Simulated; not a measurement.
# CS2 (Cmce): settings compared

The runs below take CS2 through relaxation of cell and atoms, with PBEsol, PBEsol+D3(BJ), PBEsol+D3(BJ)-ATM, PBEsol+D4.

All numbers are computed with an electronic-structure code; they aren't measurements. Logs are shortened: lines on timing, memory, paths and dates and some standing lists are left out, and cuts for length are marked.

### Step 1. Starting point

It takes space group Cmce (No. 64, orthorhombic). The conventional cell has a = 7.292 Å, b = 5.989 Å, c = 9.851 Å, α = 90.00°, β = 90.00°, γ = 90.00°. Around S (site symmetry m) lie 1 C at 1.56 Å. C (site symmetry 2/m) has 2 S at 1.56 Å as nearest neighbours.

The cell comes from a database or a generator and needn't be the stable form of this composition.

### Step 2. Relaxation of cell and atoms, PBEsol

The input, input.yaml:

```yaml
crystal:
  lattice:
    - [3.645788, -2.994314, 0.0]
    - [3.645788, 2.994314, 0.0]
    - [0.0, 0.0, 9.851257]
  atoms:
    - { symbol: S, position: [0.181521, 0.818479, 0.886867] }
    - { symbol: S, position: [0.318479, 0.681521, 0.386867] }
    - { symbol: S, position: [0.681521, 0.318479, 0.613133] }
    - { symbol: S, position: [0.818479, 0.181521, 0.113133] }
    - { symbol: C, position: [0.5, 0.5, 0.5] }
    - { symbol: C, position: [0.0, 0.0, 0.0] }
hamiltonian:
  xc: pbesol
  pseudopotentials: { kind: paw }
kpoints:
  mp_grid: { grid: [6, 6, 3] }
scf:
  occupations: { method: fermi_dirac, width: 0.05 }
output:
  forces: true
  stress: true
  eigenvalues: true
relax:
  f_tol: 0.01
  max_steps: 40
  cell: { stress_tol: 0.05 }
```

Potentials or basis: built-in PAW.

Run with:

```sh
$ dft run input.yaml --threads 2 --pin off --max-ram 5632MiB --backend cpu --events-out ev --progress --plain --runs-dir out
```

Output:

```text
Warning: RAYON_NUM_THREADS=2 ignored (pool sized by the plan → 2); use --threads N
Engine: dft, x86_64-unknown-linux-gnu
Pseudopotentials: kind: paw
Pseudopotential: S, paw, valence charge 6, recommended cutoff 420 eV (normal), S.paw
Pseudopotential: C, paw, valence charge 4, recommended cutoff 420 eV (normal), C.paw
Functional definition: PBEsol
  exchange = pbesol_x
  correlation = pbesol_c
Crystal: 6 atoms, lattice volume = 215.085 Å³
Basis set: ecut = 420 eV, 4159 PW (Γ), exchange–correlation on 64×64×144 points (8 copies of the dense FFT grid, shifted against one another)
Bands: 22, of which v1, the nominal top of the filled ones, is band 16 counted from 1 (15 counted from 0)
Symmetry: 8 space group operations
Space group: Cmce (ITA 64), of the structure as read, at distance tolerance 6.0e-5 Å
k-points: 26 of 108
Non-local potential: S, projectors of the file, l = 0: 2, l = 1: 2, l = 2: 2
Non-local potential: C, projectors of the file, l = 0: 2, l = 1: 2, l = 2: 1
PAW form: soft (Blöchl's): semilocal exchange-correlation on the pseudo side does not see the compensation charge
PAW frozen core: S, regenerated for the run's functional, and the local potential with it (the file was generated under x = pbe(κ = 0.804, μ = 0.2195149727645171), c = pbe(β = 0.06672455060314922))
PAW frozen core: C, regenerated for the run's functional, and the local potential with it (the file was generated under x = pbe(κ = 0.804, μ = 0.2195149727645171), c = pbe(β = 0.06672455060314922))
PAW one-centre angular grid: S, 110 points (default); XC on 64 Gauss nodes
PAW one-centre angular grid: C, 110 points (default); XC on 64 Gauss nodes
Initial density: superposition of atomic densities (neutral atoms: chi_scale 0, normalization atom), corrected by the library's trained network
Initial wavefunctions: pseudopotential atomic-orbital guess
Functional: x = pbesol(κ = 0.804, μ = 0.12345679012345678), c = pbesol(β = 0.046)
SCF iter   1: F=—  HF=-4030.557412 eV  |F-HF|=—  |Δ(HF+E_count)|=         —  Δρ=3.32e-3  dr2=2.38e-2  ethr=1.77e-3  ⟨swp⟩=8.3  Hψ=3266  notcnv=0
preconditioner: auto → Resta (q_TF=auto, 1.986 Å⁻¹)  ε∞=3.0  [insulator: Δε(μ)=3.449 eV  Ē_g=10.129 eV  σ=0.050 eV  W_gap=1.00  n_scr=32 (ndim 8)  ℏωp=14.3 eV  f_vac=0.192  D(μ)=0.00/eV (n_scr^D=0)  ε∞_Penn≈3.0]
SCF iter   2: F=—  HF=-4030.546431 eV  |F-HF|=—  |Δ(HF+E_count)|=   1.10e-2  Δρ=1.26e-3  dr2=5.27e-3  ethr=7.45e-5  ⟨swp⟩=2.3  Hψ=1198  notcnv=0  defer=46
SCF iter   3: F=—  HF=-4030.547147 eV  |F-HF|=—  |Δ(HF+E_count)|=   7.16e-4  Δρ=6.63e-4  dr2=7.72e-4  ethr=1.65e-5  ⟨swp⟩=3.0  Hψ=994  notcnv=0  defer=46
SCF iter   4: F=—  HF=-4030.548105 eV  |F-HF|=—  |Δ(HF+E_count)|=   9.57e-4  Δρ=1.44e-4  dr2=6.14e-5  ethr=2.41e-6  ⟨swp⟩=2.4  Hψ=846  notcnv=0  defer=46
SCF iter   5: F=—  HF=-4030.548366 eV  |F-HF|=—  |Δ(HF+E_count)|=   2.61e-4  Δρ=2.98e-5  dr2=2.51e-6  ethr=1.92e-7  ⟨swp⟩=2.0  Hψ=832  notcnv=0  defer=46
SCF iter   6: F=—  HF=-4030.548371 eV  |F-HF|=—  |Δ(HF+E_count)|=   5.65e-6  Δρ=8.77e-6  dr2=2.44e-7  ethr=7.85e-9  ⟨swp⟩=2.0  Hψ=844  notcnv=0  defer=46
SCF iter   7: F=-4030.548372 eV  HF=-4030.548372 eV  |F-HF|=1.13e-8  |Δ(HF+E_count)|=   3.99e-7  Δρ=1.06e-6  dr2=3.03e-9  ethr=3.13e-10  ⟨swp⟩=10.3  Hψ=2922  notcnv=0
SCF 1 converged in 7 iterations: F = -4030.548372 eV  dr2 = 3.03e-9
relax step   1: F+E_penalty+E_count = -4030.54837187 eV  Δ(F+E_penalty+E_count) = +0.000e0 eV  max|allowed force component| = 6.171e-2 eV/Å  Δτ_max = 0.0000 Å  P = -0.052 GPa  Ω = 215.085 Å³  (7 SCF iters, dr2 threshold 1.00e-7 eV, accepted)
Crystal: 6 atoms, lattice volume = 210.718 Å³
Basis set: ecut = 420 eV, 4105 PW (Γ), exchange–correlation on 64×64×144 points (8 copies of the dense FFT grid, shifted against one another)
Initial density: handed on by an earlier stage of this run
Initial wavefunctions: those handed on with the density
iter 1 solved again at ethr=7.43e-6 eV; its pass at ethr=3.10e-3 eV (dr2=2.38e-3 eV) is discarded
SCF iter   1: F=—  HF=-4030.555237 eV  |F-HF|=—  |Δ(HF+E_count)|=         —  Δρ=9.59e-4  dr2=1.62e-3  ethr=7.43e-6  ⟨swp⟩=2.5  Hψ=3453  notcnv=0
preconditioner: auto → Resta (q_TF=auto, 1.993 Å⁻¹)  ε∞=3.0  [insulator: Δε(μ)=3.382 eV  Ē_g=10.123 eV  σ=0.050 eV  W_gap=1.00  n_scr=32 (ndim 8)  ℏωp=14.5 eV  f_vac=0.164  D(μ)=0.00/eV (n_scr^D=0)  ε∞_Penn≈3.0]
SCF iter   2: F=—  HF=-4030.554839 eV  |F-HF|=—  |Δ(HF+E_count)|=   3.98e-4  Δρ=5.00e-4  dr2=3.12e-4  ethr=5.06e-6  ⟨swp⟩=3.0  Hψ=1036  notcnv=0
[... 185 lines left out ...]
SCF iter   3: F=—  HF=-4030.603376 eV  |F-HF|=—  |Δ(HF+E_count)|=   5.83e-5  Δρ=2.69e-4  dr2=7.61e-5  ethr=1.11e-6  ⟨swp⟩=2.0  Hψ=934  notcnv=0
SCF iter   4: F=—  HF=-4030.603460 eV  |F-HF|=—  |Δ(HF+E_count)|=   8.37e-5  Δρ=2.94e-5  dr2=1.52e-6  ethr=2.38e-7  ⟨swp⟩=2.0  Hψ=985  notcnv=0
SCF iter   5: F=—  HF=-4030.603466 eV  |F-HF|=—  |Δ(HF+E_count)|=   5.74e-6  Δρ=5.61e-6  dr2=9.49e-8  ethr=4.77e-9  ⟨swp⟩=2.1  Hψ=823  notcnv=0
SCF iter   6: F=-4030.603466 eV  HF=-4030.603466 eV  |F-HF|=9.40e-9  |Δ(HF+E_count)|=   1.54e-7  Δρ=1.36e-6  dr2=3.98e-9  ethr=2.50e-11  ⟨swp⟩=4.0  Hψ=2582  notcnv=0
SCF 16 converged in 6 iterations: F = -4030.603466 eV  dr2 = 3.98e-9
relax step  16: F+E_penalty+E_count = -4030.60346600 eV  Δ(F+E_penalty+E_count) = -1.130e-3 eV  max|allowed force component| = 9.047e-3 eV/Å  Δτ_max = 0.0227 Å  P = -0.009 GPa  Ω = 165.156 Å³  energy of the carried Pulay correction = +5.824e-4 eV  (6 SCF iters, dr2 threshold 8.00e-9 eV, accepted)
iter 1 solved again at ethr=7.68e-7 eV; its pass at ethr=3.10e-3 eV (dr2=2.46e-4 eV) is discarded
SCF iter   1: F=—  HF=-4030.602807 eV  |F-HF|=—  |Δ(HF+E_count)|=         —  Δρ=2.09e-5  dr2=1.31e-7  ethr=7.68e-7  ⟨swp⟩=3.0  Hψ=4835  notcnv=0
eigensolver tolerance schedule: the retry pair's looser diagonalisation over-reported the residual by 1880.19 of it (diagonalisation noise at 0.87 of the residual, at the tolerance the schedule requests for it); recorded, not acted on — ethr = c·dr2/N_el stays at c = 1.0e-1
preconditioner: auto → Resta (q_TF=auto, 2.075 Å⁻¹)  ε∞=3.6  [insulator: Δε(μ)=2.911 eV  Ē_g=10.185 eV  σ=0.050 eV  W_gap=1.00  n_scr=28 (ndim 8)  ℏωp=16.3 eV  f_vac=0.034  D(μ)=0.00/eV (n_scr^D=0)  ε∞_Penn≈3.6]
SCF iter   2: F=—  HF=-4030.602899 eV  |F-HF|=—  |Δ(HF+E_count)|=   9.26e-5  Δρ=1.05e-5  dr2=3.07e-8  ethr=4.08e-10  ⟨swp⟩=3.1  Hψ=1139  notcnv=0
SCF iter   3: F=—  HF=-4030.602900 eV  |F-HF|=—  |Δ(HF+E_count)|=   1.25e-7  Δρ=4.55e-6  dr2=5.61e-9  ethr=9.58e-11  ⟨swp⟩=3.0  Hψ=1061  notcnv=0
SCF iter   4: F=—  HF=-4030.602900 eV  |F-HF|=—  |Δ(HF+E_count)|=   3.08e-8  Δρ=2.95e-7  dr2=1.95e-10  ethr=1.75e-11  ⟨swp⟩=2.0  Hψ=980  notcnv=0
SCF iter   5: F=-4030.602900 eV  HF=-4030.602900 eV  |F-HF|=6.91e-11  |Δ(HF+E_count)|=  2.86e-10  Δρ=1.02e-7  dr2=3.80e-11  ethr=1.00e-12  ⟨swp⟩=6.0  Hψ=2363  notcnv=0
SCF 17 converged in 5 iterations: F = -4030.602900 eV  dr2 = 3.80e-11
relax step  17: F+E_penalty+E_count = -4030.60289959 eV  Δ(F+E_penalty+E_count) = +5.664e-4 eV  max|allowed force component| = 9.104e-3 eV/Å  Δτ_max = 0.0000 Å  P = -0.013 GPa  Ω = 165.156 Å³  stress off target by 4.03e-2 GPa  SCF on the basis re-selected at this cell (its energy is not comparable with the rows above)  (5 SCF iters)
basis re-selected at this cell: Δ(F+E_penalty+E_count) = +5.664e-4 eV, ΔP = -0.004 GPa vs the last step (what re-selecting the basis moved, of the pressure what is left beyond the Pulay correction that the steps carried, after the strain that the cell walked since its last selection, with what the two solves' SCF thresholds leave and, on support functions, any second-order correction that the steps lacked; it is no measure of the basis error at this ecutwfc). This SCF's stress stands 4.03e-2 GPa from its target on what of the cell is left free (relax.cell.stress_tol is 5.00e-2 GPa) and its largest allowed force component is 9.10e-3 eV/Å (relax.f_tol is 1.00e-2 eV/Å): within both
SCF converged after 5 iterations
Free energy (F): -4030.602900 eV
Harris-Foulkes:  -4030.602900 eV  (|F-HF|=6.91e-11)
Internal energy: -4030.602900 eV  (E = F + TS)
E sigma→0 (E₀):  -4030.602900 eV
Fermi energy:    1.618121 eV
--- Per-component energies (eV) ---
  E_band       = -178.804140
  E_kinetic    = 592.400271
  E_local      = -1224.815507  (includes V_loc(G=0)·N_el)
  E_nonlocal   = 172.368613
  E_hartree    = 385.031906
  E_xc         = -470.947391
  E_vxc        = -455.745008  (∫ρ·V_xc dr)
  E_paw        = -2527.141505  (= ΣΔE_a)
  E_vpaw       = -33.076308  (= ΣTr[D̂ρ^β])
  E_aug_tail   = 0.000021  (compensation charges beyond the density's cutoff)
  E_ewald      = -957.789306
  E_core_change = 0.289998  (= ΣΔE_core)
  E_smearing   = -0.000000  (= −TS)
  E_closure    = 0.000000  (closes the sum)
  Σ components = -4030.602900   (vs F -4030.602900, Δ=0.00e0)
--- Forces (eV/Å), atoms counted from 1 ---
  atom   1  S      0.00000000    -0.00650638    -0.00910430
  atom   2  S     -0.00000000     0.00650638    -0.00910430
  atom   3  S      0.00000000    -0.00650638     0.00910430
  atom   4  S     -0.00000000     0.00650638     0.00910430
  atom   5  C      0.00000000     0.00000000    -0.00000000
  atom   6  C     -0.00000000     0.00000000     0.00000000
  max |Σ_I F_I| component: 1.39e-17 eV/Å
--- Stress (GPa, compression-positive) ---
       -0.040301       0.000000      -0.000000
        0.000000      -0.017623       0.000000
       -0.000000       0.000000       0.018427
  P = ⅓ Tr σ = -0.0132 GPa (-0.132 kbar)
--- Band table (eV; the first three rows and the last of 26) ---
  k-point 0: bands = ["-14.9953", "-14.8906", "-12.8203", "-12.6160", "-6.4678", "-5.7782", "-4.6291", "-3.7604", "-2.7770", "-2.7423", "-2.6380", "-2.5153", "-0.5688", "-0.4375", "-0.3307", "0.0342", "3.1525", "3.2245", "3.9182", "4.0631", "5.5177", "5.9457"]
  k-point 1: bands = ["-14.9706", "-14.9183", "-12.7683", "-12.6662", "-6.3405", "-6.0178", "-4.3272", "-3.9061", "-2.8148", "-2.7869", "-2.6099", "-2.5487", "-0.4963", "-0.3744", "-0.3277", "-0.0938", "3.3477", "3.3963", "3.7279", "3.8145", "5.9206", "6.2000"]
  k-point 2: bands = ["-14.9645", "-14.8728", "-12.8080", "-12.6319", "-6.4417", "-5.8296", "-4.5609", "-3.8379", "-2.9652", "-2.9286", "-2.6993", "-2.5982", "-0.4531", "-0.4065", "-0.2660", "0.0091", "3.2140", "3.2781", "3.8495", "3.9509", "6.0734", "6.1978"]
  k-point 25: bands = ["-14.7693", "-14.7510", "-12.7226", "-12.7007", "-6.1842", "-6.1773", "-4.1079", "-4.0688", "-3.7215", "-3.5560", "-3.2317", "-3.2061", "-0.7421", "-0.7094", "-0.3786", "-0.1733", "3.4101", "3.5473", "4.0962", "4.2234", "6.2474", "6.4171"]
--- Relaxed structure (15 steps of the walk, 13 accepted, 2 SCFs on fresh bases) ---
  F+E_penalty+E_count = -4030.60289959 eV   max|allowed force component| = 9.104e-3 eV/Å   (the final SCF, on the basis selected at the relaxed cell)
  cell:  # Å, volume = 165.1559 Å³
    - [3.0923058686501093, -2.821388101853425, 0.0]
    - [3.0923058686501093, 2.821388101853425, 0.0]
    - [0.0, 0.0, 9.464962122742422]
  atoms:
    - { symbol: S, position: [0.17576734508737785, 0.8242326549126222, 0.8729554849921126] }
    - { symbol: S, position: [0.32423265491262226, 0.675767345087378, 0.37295548499211223] }
    - { symbol: S, position: [0.675767345087378, 0.32423265491262226, 0.627044515007888] }
    - { symbol: S, position: [0.8242326549126222, 0.17576734508737785, 0.12704451500788785] }
    - { symbol: C, position: [0.5, 0.5, 0.5000000000000001] }
    - { symbol: C, position: [3.138087330923776e-19, -3.13808733092378e-19, 2.347887822473541e-19] }
```

Run time: 29 s. Hardware: 2 threads of Intel Xeon 6975P-C (Granite Rapids), shared host; peak memory 0.54 GiB.

Results:

- Free energy: -4030.6029 eV
- Relaxed volume: 27.53 Å³/atom
- Relaxed cell: a = 4.186 Å, b = 4.186 Å, c = 9.465 Å, α = 90.00°, β = 90.00°, γ = 84.75°
- Space group after relaxing (to 0.05 Å): Cmce (No. 64)
- Energy gained by relaxing: 9.1 meV/atom
- Ionic steps: 15
- Pressure after relaxing: 0.0 GPa
- Largest force after relaxing: 0.011 eV/Å
- Band gap on the k mesh: 2.91 eV, direct

Forces on the atoms (eV/Å):
```
S    0.000 -0.007 -0.009
S    0.000  0.007 -0.009
S    0.000 -0.007  0.009
S    0.000  0.007  0.009
C    0.000  0.000  0.000
C    0.000  0.000  0.000
```

Step by step:
```tsv
step	energy change (eV)	largest force (eV/Å)	volume (Å³)
1	0.0000	0.0852	215.09
2	-0.0066	0.0463	210.72
3	-0.0420	0.0842	182.88
4	-0.0536	0.2465	160.06
5	-0.0583	0.0469	164.16
6	-0.0565	0.0361	169.86
7	-0.0582	0.0074	167.58
8	-0.0587	0.0140	166.66
9	-0.0592	0.0019	166.43
10	-0.0595	0.0220	166.12
11	-0.0601	0.0055	166.28
12	-0.0601	0.0098	166.53
13	-0.0540	0.0103	166.53
14	-0.0551	0.0111	165.16
15	-0.0545	0.0112	165.16
```

Final structure:
```xyz
6
Lattice="3.0923 -2.8214 0.0000 3.0923 2.8214 0.0000 0.0000 0.0000 9.4650" Properties=species:S:1:pos:R:3 pbc="T T T"
S     3.0923    1.8296    8.2625
S     3.0923    0.9918    3.5300
S     3.0923   -0.9918    5.9350
S     3.0923   -1.8296    1.2025
C     3.0923    0.0000    4.7325
C     0.0000    0.0000    0.0000
```

Caveat: the volume moved by over 15 %; odd divisions of the mesh miss points on the zone boundary, where band edges often lie, so the gap on the mesh can be too wide; the plane-wave basis is chosen anew once the cell has moved, so the energies of steps on either side of that aren't comparable; the PAW data sets come from PBE, with cores solved anew for the run's functional, which leaves a small shift of forces and pressure.

### Step 3. Relaxation of cell and atoms, PBEsol+D3(BJ)

input.yaml, as its differences from that of step 2:

```diff
@@ -15,2 +15,3 @@
   pseudopotentials: { kind: paw }
+  dispersion: d3bj
 kpoints:
@@ -23,2 +24,6 @@
   eigenvalues: true
+  write_density: true
+  write_potential: true
+  elf: true
+  volumetric_format: npy
 relax:
```

Potentials or basis: built-in PAW.

Run with:

```sh
$ dft run input.yaml --threads 2 --pin off --max-ram 5632MiB --backend cpu --events-out ev --progress --plain --runs-dir out
```

Run time: 29 s. Hardware: 2 threads of Intel Xeon 6975P-C (Granite Rapids), shared host; peak memory 0.54 GiB.

Results (log left out):

```yaml
Free_energy: -4031.4341 eV
Relaxed_volume: 22.71 Å³/atom
Relaxed_cell: a = 3.906 Å, b = 3.906 Å, c = 8.987 Å, α = 90.00°, β = 90.00°, γ = 83.64°
Space_group_after_relaxing_to_0.05_Å: Cmce (No. 64)
Energy_gained_by_relaxing: 54.8 meV/atom
Ionic_steps: 16
Pressure_after_relaxing: 0.0 GPa
Largest_force_after_relaxing: 0.005 eV/Å
Band_gap_on_the_k_mesh: 2.47 eV, indirect (least direct gap 2.49 eV)
```

Forces on the atoms (eV/Å):
```
S    0.000  0.004  0.003
S    0.000 -0.004  0.003
S    0.000  0.004 -0.003
S    0.000 -0.004 -0.003
C    0.000  0.000  0.000
C    0.000  0.000  0.000
```

The path:
| step | energy change (eV) | largest force (eV/Å) | volume (Å³) |
| --- | --- | --- | --- |
| 1 | 0.0000 | 0.0950 | 215.09 |
| 2 | -0.0705 | 0.1024 | 199.68 |
| 3 | -0.1422 | 0.1070 | 184.87 |
| 4 | -0.2554 | 0.2944 | 160.86 |
| 5 | -0.3252 | 0.0301 | 141.69 |
| 6 | -0.3310 | 0.0086 | 139.45 |
| 7 | -0.3341 | 0.0195 | 134.77 |
| 8 | -0.3349 | 0.0287 | 136.58 |
| 9 | -0.3353 | 0.0043 | 137.05 |
| 10 | -0.3355 | 0.1083 | 137.22 |
| 11 | -0.3354 | 0.0830 | 137.72 |
| 12 | -0.3359 | 0.0006 | 137.43 |
| 13 | -0.3287 | 0.0017 | 137.43 |
| 14 | -0.3294 | 0.0017 | 136.39 |
| 15 | -0.3295 | 0.0050 | 136.25 |
| 16 | -0.3290 | 0.0050 | 136.25 |

Final structure:
```
CELL_PARAMETERS angstrom
2.91072 -2.60422 0.00000
2.91072 2.60422 0.00000
0.00000 0.00000 8.98718
ATOMIC_POSITIONS crystal
S 0.20054 0.79946 0.87127
S 0.29946 0.70054 0.37127
S 0.70054 0.29946 0.62873
S 0.79946 0.20054 0.12873
C 0.50000 0.50000 0.50000
C 0.00000 0.00000 0.00000
```

Levels at points of the mesh, in eV from the valence-band top:
```tsv
k point	band 14	band 15	band 16	band 17	band 18	band 19
(0.00, 0.00, 0.00)	-0.82	-0.77	-0.15	2.59	2.72	3.55
(0.00, -0.50, 0.00)	-0.70	-0.28	-0.28	3.05	3.05	3.54
(-0.50, -0.50, 0.00)	-1.54	-0.61	-0.03	2.47	2.83	4.47
```

Caveat: the volume moved by over 15 %; odd divisions of the mesh miss points on the zone boundary, where band edges often lie, so the gap on the mesh can be too wide; the plane-wave basis is chosen anew once the cell has moved, so the energies of steps on either side of that aren't comparable; the PAW data sets come from PBE, with cores solved anew for the run's functional, which leaves a small shift of forces and pressure. As with any semilocal functional, this PBEsol gap is likely too small.

(Part 1 of 2 ends here.)
